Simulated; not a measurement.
**ZnCd₃S₄: a line through a two-coordinate scan**

One line of a two-coordinate grid on ZnCd₃S₄ (P-43m, No. 215; 8 atoms in the cell): equal normal strain along x, y and z is varied, at equal engineering shear yz, xz and xy = 4.00 %.

Computed with an electronic-structure code (DFT PBE, scalar-relativistic, plane waves, PAW, unless a step's input says otherwise).

18 further runs of the same task are left out: 18 set aside as unsound or not needed.

## 1. The structure to begin with

Symmetry: P-43m, No. 215, cubic system. The conventional cell has a = 5.803 Å, b = 5.803 Å, c = 5.803 Å, α = 90.00°, β = 90.00°, γ = 90.00°. Zn (site symmetry -43m) has 4 S at 2.38 Å as nearest neighbours. Cd (site symmetry -42m) is surrounded by 4 S at 2.56 Å. Around S (site symmetry 3m) lie 1 Zn at 2.38 Å and 3 Cd at 2.56 Å.

As a file:

```xyz
8
Lattice="5.8029 0.0000 0.0000 0.0000 5.8029 0.0000 0.0000 0.0000 5.8029" Properties=species:S:1:pos:R:3 pbc="T T T"
Zn    0.0000    0.0000    0.0000
Cd    0.0000    2.9015    2.9015
Cd    2.9015    2.9015    0.0000
Cd    2.9015    0.0000    2.9015
S     4.4283    4.4283    1.3746
S     4.4283    1.3746    4.4283
S     1.3746    4.4283    4.4283
S     1.3746    1.3746    1.3746
```

It goes back to an entry of the Materials Project, which need not be the stable form.

This cell was relaxed beforehand with the same method: volume 24.43 Å³/atom, gap on the mesh 1.21 eV.

## 2. The scan

The energy is mapped over two homogeneous strains (x along [1 0 0], y along [0 1 0], z along [0 0 1] of the conventional cell).

- equal engineering shear yz, xz and xy: 7 values from −4.00 to 4.00 %
- equal normal strain along x, y and z: 7 values from −3 to 3 %

Nothing else is relaxed (fractional coordinates fixed). Energies count from the relaxed crystal. Points are written as (first, second).

## 3. Grid point (4.00 %, −2 %)

Contents of input.yaml:

```yaml
crystal:
  lattice:
    - [5.6868875822, 0.1160589302, 0.1160589302]
    - [0.1160589302, 5.6868875822, 0.1160589302]
    - [0.1160589302, 0.1160589302, 5.6868875822]
  atoms:
    - { symbol: Zn, position: [0.0, 0.0, 0.0] }
    - { symbol: Cd, position: [0.0, 0.5, 0.5] }
    - { symbol: Cd, position: [0.5, 0.5, 0.0] }
    - { symbol: Cd, position: [0.5, 0.0, 0.5] }
    - { symbol: S, position: [0.7631196626, 0.7631196626, 0.2368803374] }
    - { symbol: S, position: [0.7631196626, 0.2368803374, 0.7631196626] }
    - { symbol: S, position: [0.2368803374, 0.7631196626, 0.7631196626] }
    - { symbol: S, position: [0.2368803374, 0.2368803374, 0.2368803374] }
basis:
  ecutwfc: 520.0
kpoints:
  mp_grid: { grid: [6, 6, 6] }
hamiltonian:
  xc: pbe
scf:
  occupations: { method: gaussian, width: 0.05 }
output:
  forces: true
  stress: true
  eigenvalues: true
  write_density: true
  write_potential: true
  elf: true
  volumetric_format: npy
```

The run is started by

```bash
$ dft run input.yaml --threads 2 --pin off --max-ram 4096MiB --backend cpu --events-out ev --progress --plain --runs-dir out
```

The log of the run:

```text
Warning: RAYON_NUM_THREADS=2 ignored (pool sized by the plan → 2); use --threads N
Engine: dft, aarch64-unknown-linux-gnu
Pseudopotentials: kind: paw
Pseudopotential: Zn, paw, valence charge 12, recommended cutoff 420 eV (normal), Zn.paw
Pseudopotential: Cd, paw, valence charge 20, recommended cutoff 420 eV (normal), Cd.paw
Pseudopotential: S, paw, valence charge 6, recommended cutoff 420 eV (normal), S.paw
Functional definition: PBE
  parameter kappa = 0.804
  parameter beta = 0.06672455060314922
  exchange = pbe_x(kappa = kappa, mu = beta*pi^2/3)
  correlation = pbe_c(beta = beta)
Crystal: 8 atoms, lattice volume = 183.691 Å³
Basis set: ecut = 520 eV, 4945 PW (Γ), exchange–correlation on 90×90×90 points (8 copies of the dense FFT grid, shifted against one another)
Bands: 58, of which v1, the nominal top of the filled ones, is band 48 counted from 1 (47 counted from 0)
Symmetry: 6 space group operations
Space group: R3m (ITA 160), of the structure as read, at distance tolerance 5.7e-5 Å
k-points: 32 of 216 (time reversal used)
Non-local potential: Zn, projectors of the file, l = 0: 2, l = 1: 2, l = 2: 3, l = 3: 1
Non-local potential: Cd, projectors of the file, l = 0: 3, l = 1: 2, l = 2: 2, l = 3: 1
Non-local potential: S, projectors of the file, l = 0: 2, l = 1: 2, l = 2: 2
PAW form: soft (Blöchl's): semilocal exchange-correlation on the pseudo side does not see the compensation charge
PAW one-centre angular grid: Zn, 590 points (default); XC on 64 Gauss nodes
PAW one-centre angular grid: Cd, 590 points (default); XC on 64 Gauss nodes
PAW one-centre angular grid: S, 110 points (default); XC on 64 Gauss nodes
Initial density: superposition of atomic densities (neutral atoms: chi_scale 0, normalization atom), corrected by the library's trained network
Initial wavefunctions: pseudopotential atomic-orbital guess
Functional: x = pbe(κ = 0.804, μ = 0.2195149727645171), c = pbe(β = 0.06672455060314922)
SCF iter   1: F=—  HF=-31695.839506 eV  |F-HF|=—  |Δ(HF+E_count)|=         —  Δρ=8.21e-4  dr2=9.49e-4  ethr=1.77e-3  ⟨swp⟩=7.2  Hψ=7088  notcnv=0  defer=13
preconditioner: auto → Resta (q_TF=auto, 2.449 Å⁻¹)  ε∞=5.2  [insulator: Δε(μ)=1.270 eV  Ē_g=11.314 eV  σ=0.050 eV  W_gap=1.00  n_scr=44 (ndim 8)  ℏωp=23.2 eV  f_vac=0.097  D(μ)=0.00/eV (n_scr^D=0)  ε∞_Penn≈5.2]
SCF iter   2: F=—  HF=-31695.842591 eV  |F-HF|=—  |Δ(HF+E_count)|=   3.08e-3  Δρ=4.13e-4  dr2=2.87e-4  ethr=9.89e-7  ⟨swp⟩=2.9  Hψ=3790  notcnv=0  defer=49
SCF iter   3: F=—  HF=-31695.842725 eV  |F-HF|=—  |Δ(HF+E_count)|=   1.34e-4  Δρ=1.64e-4  dr2=3.44e-5  ethr=2.99e-7  ⟨swp⟩=2.0  Hψ=2878  notcnv=0  defer=49
SCF iter   4: F=—  HF=-31695.842800 eV  |F-HF|=—  |Δ(HF+E_count)|=   7.54e-5  Δρ=7.08e-5  dr2=8.42e-6  ethr=3.58e-8  ⟨swp⟩=2.5  Hψ=2766  notcnv=0  defer=49
SCF iter   5: F=—  HF=-31695.842802 eV  |F-HF|=—  |Δ(HF+E_count)|=   1.79e-6  Δρ=4.05e-5  dr2=3.10e-6  ethr=8.77e-9  ⟨swp⟩=2.0  Hψ=2292  notcnv=0  defer=49
SCF iter   6: F=—  HF=-31695.842804 eV  |F-HF|=—  |Δ(HF+E_count)|=   2.06e-6  Δρ=1.36e-5  dr2=5.07e-7  ethr=3.23e-9  ⟨swp⟩=2.0  Hψ=2482  notcnv=0  defer=49
SCF iter   7: F=-31695.842804 eV  HF=-31695.842804 eV  |F-HF|=3.20e-8  |Δ(HF+E_count)|=   3.95e-7  Δρ=5.22e-6  dr2=7.36e-8  ethr=1.04e-10  ⟨swp⟩=12.1  Hψ=13936  notcnv=0
SCF 1 converged in 7 iterations: F = -31695.842804 eV  dr2 = 7.36e-8
SCF converged after 7 iterations
Free energy (F): -31695.842804 eV
Harris-Foulkes:  -31695.842804 eV  (|F-HF|=3.20e-8)
Internal energy: -31695.842804 eV  (E = F + TS)
E sigma→0 (E₀):  -31695.842804 eV
Fermi energy:    7.719087 eV
--- Per-component energies (eV) ---
  E_band       = -1491.076046
  E_kinetic    = 2077.427185
  E_local      = -14022.122569  (includes V_loc(G=0)·N_el)
  E_nonlocal   = 829.229731
  E_hartree    = 6365.856190
  E_xc         = -1057.633288
  E_vxc        = -1069.002105  (∫ρ·V_xc dr)
  E_paw        = -16479.908932  (= ΣΔE_a)
  E_vpaw       = -2038.346894  (= ΣTr[D̂ρ^β])
  E_aug_tail   = 0.000041  (compensation charges beyond the density's cutoff)
  E_ewald      = -9408.691163
  E_smearing   = -0.000000  (= −TS)
  E_closure    = -0.000000  (closes the sum)
  Σ components = -31695.842804   (vs F -31695.842804, Δ=0.00e0)
--- Forces (eV/Å), atoms counted from 1 ---
  atom   1  Zn     0.20479603     0.20479603     0.20479603
  atom   2  Cd     0.25120855     0.26138454     0.26138454
  atom   3  Cd     0.26138454     0.26138454     0.25120855
  atom   4  Cd     0.26138454     0.25120855     0.26138454
  atom   5  S     -0.22255650    -0.22255650    -0.25878294
  atom   6  S     -0.22255650    -0.25878294    -0.22255650
  atom   7  S     -0.25878294    -0.22255650    -0.22255650
  atom   8  S     -0.27491533    -0.27491533    -0.27491533
  max |Σ_I F_I| component: 3.76e-5 eV/Å
--- Stress (GPa, compression-positive) ---
        4.461281      -2.284761      -2.284761
       -2.284761       4.461281      -2.284761
       -2.284761      -2.284761       4.461281
  P = ⅓ Tr σ = 4.4613 GPa (44.613 kbar)
--- Band table (eV; the first three rows and the last of 32) ---
  k-point 0: bands = ["-94.3637", "-94.3637", "-94.3637", "-55.4534", "-55.4531", "-55.4531", "-55.4266", "-55.4266", "-55.4264", "-55.4251", "-55.4249", "-55.4249", "-5.6850", "-4.9144", "-4.9144", "-4.9046", "-0.7510", "-0.7510", "-0.6959", "-0.6154", "-0.5259", "-0.5259", "-0.4626", "-0.3881", "-0.3881", "-0.2828", "-0.2828", "-0.1929", "-0.1349", "-0.1349", "-0.0675", "1.1028", "1.1028", "1.1224", "1.1224", "1.1344", "2.3425", "3.0424", "3.0424", "4.7793", "4.8531", "4.8531", "5.1566", "5.1566", "5.2419", "6.8434", "7.0805", "7.0805", "8.3563", "10.4676", "10.4713", "10.4713", "11.2684", "11.2684", "11.6710", "13.0782", "13.8221", "13.8221"]
  k-point 1: bands = ["-94.3637", "-94.3637", "-94.3637", "-55.4534", "-55.4531", "-55.4531", "-55.4266", "-55.4266", "-55.4264", "-55.4251", "-55.4249", "-55.4249", "-5.6380", "-4.9617", "-4.9150", "-4.9076", "-0.7535", "-0.7393", "-0.6872", "-0.5814", "-0.5373", "-0.5187", "-0.4814", "-0.4223", "-0.3891", "-0.3036", "-0.2827", "-0.2054", "-0.1664", "-0.1124", "-0.0607", "1.0326", "1.1068", "1.1256", "1.1394", "1.1490", "2.4462", "3.0651", "3.2296", "4.7171", "4.7560", "4.9162", "5.0540", "5.0794", "5.3094", "6.3908", "6.7987", "6.9420", "8.9876", "10.5604", "10.7924", "10.7987", "11.3715", "11.5709", "11.9044", "13.0702", "13.7319", "14.0350"]
  k-point 2: bands = ["-94.3637", "-94.3637", "-94.3637", "-55.4533", "-55.4532", "-55.4531", "-55.4266", "-55.4266", "-55.4265", "-55.4251", "-55.4249", "-55.4249", "-5.5120", "-5.0933", "-4.9161", "-4.9092", "-0.7430", "-0.7070", "-0.6521", "-0.5994", "-0.5488", "-0.5078", "-0.4924", "-0.4910", "-0.3636", "-0.3376", "-0.2850", "-0.2450", "-0.2376", "-0.0768", "-0.0329", "0.9521", "1.1154", "1.1238", "1.1765", "1.1795", "2.5439", "3.1190", "3.7992", "4.5788", "4.5840", "4.7648", "4.7715", "5.3247", "5.5225", "5.6097", "6.3641", "6.5760", "9.9827", "10.7967", "11.4876", "11.6041", "11.6808", "12.2831", "12.4246", "12.6043", "14.2313", "14.6036"]
  k-point 31: bands = ["-94.3637", "-94.3637", "-94.3637", "-55.4537", "-55.4529", "-55.4529", "-55.4267", "-55.4267", "-55.4263", "-55.4253", "-55.4248", "-55.4248", "-5.2413", "-5.0692", "-5.0412", "-5.0412", "-0.6978", "-0.6978", "-0.6688", "-0.6325", "-0.6325", "-0.4830", "-0.4479", "-0.4479", "-0.2565", "-0.2565", "-0.2380", "-0.1562", "-0.1561", "-0.1561", "0.1041", "1.1215", "1.1232", "1.1232", "1.1650", "1.1650", "2.0841", "2.3705", "2.3705", "2.3742", "5.9569", "6.0522", "6.0522", "6.2229", "6.2292", "6.2292", "6.5068", "6.5068", "9.8533", "10.0567", "10.0567", "10.3661", "13.4655", "13.6890", "13.6890", "13.9589", "13.9589", "14.3691"]
```

Wall time 49 s (2 threads of Arm Neoverse N1, shared host); peak memory 0.67 GiB.

Axes a, b and c in the maps are those of this run's conventional cell (a, b, c = 7.878, 7.878, 10.252 Å).

Density in a lattice plane of the grid's cell (edges 7.88 and 10.25 Å, at 0.000 of the third edge), which holds Zn and Cd and S.

Ten even steps from ' ' (0.01 e/Å³) to '@' (45.97 e/Å³):
```
..                ..                
                                    
                                    
                                    
                                    
                                    
                                    
                                    
                                    
                                    
                                    
                                    
                                    
                                    
                                    
                                    
                                    
                                    
..                ::                
@@..            ::++::            ..
```
Columns run along the first of these edges and rows up along the second, over one cell in 18 and 20 even steps from the bottom left corner. Atoms in the plane (fractional): Zn at (0.00, 0.00), Cd at (0.50, 0.00), S at (0.51, 0.25), S at (1.00, 0.24).

ELF in the same plane.

Ten even steps from ' ' (0.00) to '@' (0.89):
```
  ..::**%%%%==::++**++::==%%%%**::..
::..--##%%%%++..::::::..++%%%%##--..
  ..::++****==..........==****++::..
      ..::::..          ..::::..    
      ........          ........    
    ............      ............  
    ..::::::::::      ::::::::::..  
    ..--==++==::      ::==++==--..  
    ..==****++::      ::++****==..  
      ::====--..      ..--====::    
        ....              ....      
::..............--==--..............
##**==..::::::++%%%%%%++::::::..==**
##@@%%::....--%%%%++%%%%--....::%%@@
  **@@++....++@@**  **@@++....++@@**
==%%@@++..  ==%%@@%%@@%%==  ..++@@%%
@@@@##--    ::++##%%##++::    --##@@
::::::        ....::....        ::::
  ......::....::++**++::....::......
    ..--**++::--##@@##--::++**--..  
```
Columns run along the first of these edges and rows up along the second, over one cell in 18 and 20 even steps from the bottom left corner. Atoms in the plane (fractional): Zn at (0.00, 0.00), Cd at (0.50, 0.00), S at (0.51, 0.25), S at (1.00, 0.24).

Both are smooth fields of the valence electrons: close to the nuclei they are not physical.

The highest ELF values outside the cores: 0.89 on the S–Cd line, 0.8 Å from S; 0.89 in the shell around S, 0.8 Å from S; 0.89 on the S–Zn line, 0.9 Å from S.

Energy on the map's scale: 38.1 meV/atom.

## 4. Grid point (4.00 %, −1 %)

Edit input.yaml of step 3 so:

```diff
@@ -2,5 +2,5 @@
   lattice:
-    - [5.6868875822, 0.1160589302, 0.1160589302]
-    - [0.1160589302, 5.6868875822, 0.1160589302]
-    - [0.1160589302, 0.1160589302, 5.6868875822]
+    - [5.7449170474, 0.1160589302, 0.1160589302]
+    - [0.1160589302, 5.7449170474, 0.1160589302]
+    - [0.1160589302, 0.1160589302, 5.7449170474]
   atoms:
@@ -26,5 +26 @@
   eigenvalues: true
-  write_density: true
-  write_potential: true
-  elf: true
-  volumetric_format: npy
```

The run is started by

```bash
$ dft run input.yaml --threads 2 --pin off --max-ram 4096MiB --backend cpu --events-out ev --progress --plain --runs-dir out
```

The log of the run (excerpt; [...] marks lines left out):

```text
Warning: RAYON_NUM_THREADS=2 ignored (pool sized by the plan → 2); use --threads N
[...]
Pseudopotentials: kind: paw
Pseudopotential: Zn, paw, valence charge 12, recommended cutoff 420 eV (normal), Zn.paw
Pseudopotential: Cd, paw, valence charge 20, recommended cutoff 420 eV (normal), Cd.paw
Pseudopotential: S, paw, valence charge 6, recommended cutoff 420 eV (normal), S.paw
Functional definition: PBE
[...]
Crystal: 8 atoms, lattice volume = 189.377 Å³
Basis set: ecut = 520 eV, 5113 PW (Γ), exchange–correlation on 90×90×90 points (8 copies of the dense FFT grid, shifted against one another)
Bands: 58, of which v1, the nominal top of the filled ones, is band 48 counted from 1 (47 counted from 0)
Symmetry: 6 space group operations
Space group: R3m (ITA 160), of the structure as read, at distance tolerance 5.7e-5 Å
k-points: 32 of 216 (time reversal used)
[...]
SCF iter   7: F=-31695.964500 eV  HF=-31695.964500 eV  |F-HF|=3.75e-8  |Δ(HF+E_count)|=   2.98e-7  Δρ=5.40e-6  dr2=7.87e-8  ethr=1.04e-10  ⟨swp⟩=5.8  Hψ=8087  notcnv=0
[...]
SCF converged after 7 iterations
Free energy (F): -31695.964500 eV
[...]
E sigma→0 (E₀):  -31695.964500 eV
Fermi energy:    7.253343 eV
[...]
--- Forces (eV/Å), atoms counted from 1 ---
  atom   1  Zn     0.16299481     0.16299481     0.16299481
  atom   2  Cd     0.20589384     0.21485423     0.21485423
  atom   3  Cd     0.21485423     0.21485423     0.20589384
  atom   4  Cd     0.21485423     0.20589384     0.21485423
  atom   5  S     -0.18816021    -0.18816021    -0.20436934
  atom   6  S     -0.18816021    -0.20436934    -0.18816021
  atom   7  S     -0.20436934    -0.18816021    -0.18816021
  atom   8  S     -0.21793826    -0.21793826    -0.21793826
[...]
--- Stress (GPa, compression-positive) ---
        2.284967      -2.015273      -2.015273
       -2.015273       2.284967      -2.015273
       -2.015273      -2.015273       2.284967
  P = ⅓ Tr σ = 2.2850 GPa (22.850 kbar)
--- Band table (eV; the first three rows and the last of 32) ---
[...]
```

Run time: 35 s. Hardware: 2 threads of Arm Neoverse N1, shared host; peak memory 0.68 GiB.

On the map this point reads 22.8 meV/atom.

## 5. Point (4.00 %, 0 %)

Edit input.yaml of step 4 so:

```diff
@@ -2,5 +2,5 @@
   lattice:
-    - [5.7449170474, 0.1160589302, 0.1160589302]
-    - [0.1160589302, 5.7449170474, 0.1160589302]
-    - [0.1160589302, 0.1160589302, 5.7449170474]
+    - [5.8029465125, 0.1160589302, 0.1160589302]
+    - [0.1160589302, 5.8029465125, 0.1160589302]
+    - [0.1160589302, 0.1160589302, 5.8029465125]
   atoms:
```

The run is started by

```bash
$ dft run input.yaml --threads 2 --pin off --max-ram 4096MiB --backend cpu --events-out ev --progress --plain --runs-dir out
```

The log of the run (excerpt; [...] marks lines left out):

```text
[...]
SCF converged after 7 iterations
Free energy (F): -31696.014850 eV
[...]
E sigma→0 (E₀):  -31696.014850 eV
Fermi energy:    6.807236 eV
[...]
--- Forces (eV/Å), atoms counted from 1 ---
  atom   1  Zn     0.12528483     0.12528483     0.12528483
  atom   2  Cd     0.16507188     0.17282210     0.17282210
  atom   3  Cd     0.17282210     0.17282210     0.16507188
  atom   4  Cd     0.17282210     0.16507188     0.17282210
  atom   5  S     -0.15690202    -0.15690202    -0.15552954
  atom   6  S     -0.15690202    -0.15552954    -0.15690202
  atom   7  S     -0.15552954    -0.15690202    -0.15690202
  atom   8  S     -0.16669678    -0.16669678    -0.16669678
[...]
--- Stress (GPa, compression-positive) ---
        0.397986      -1.774117      -1.774117
       -1.774117       0.397986      -1.774117
       -1.774117      -1.774117       0.397986
  P = ⅓ Tr σ = 0.3980 GPa (3.980 kbar)
--- Band table (eV; the first three rows and the last of 32) ---
[...]
```

Run time: 35 s. Hardware: 2 threads of Arm Neoverse N1, shared host; peak memory 0.69 GiB.

Energy on the map's scale: 16.5 meV/atom.

[end of part 1 of 2]
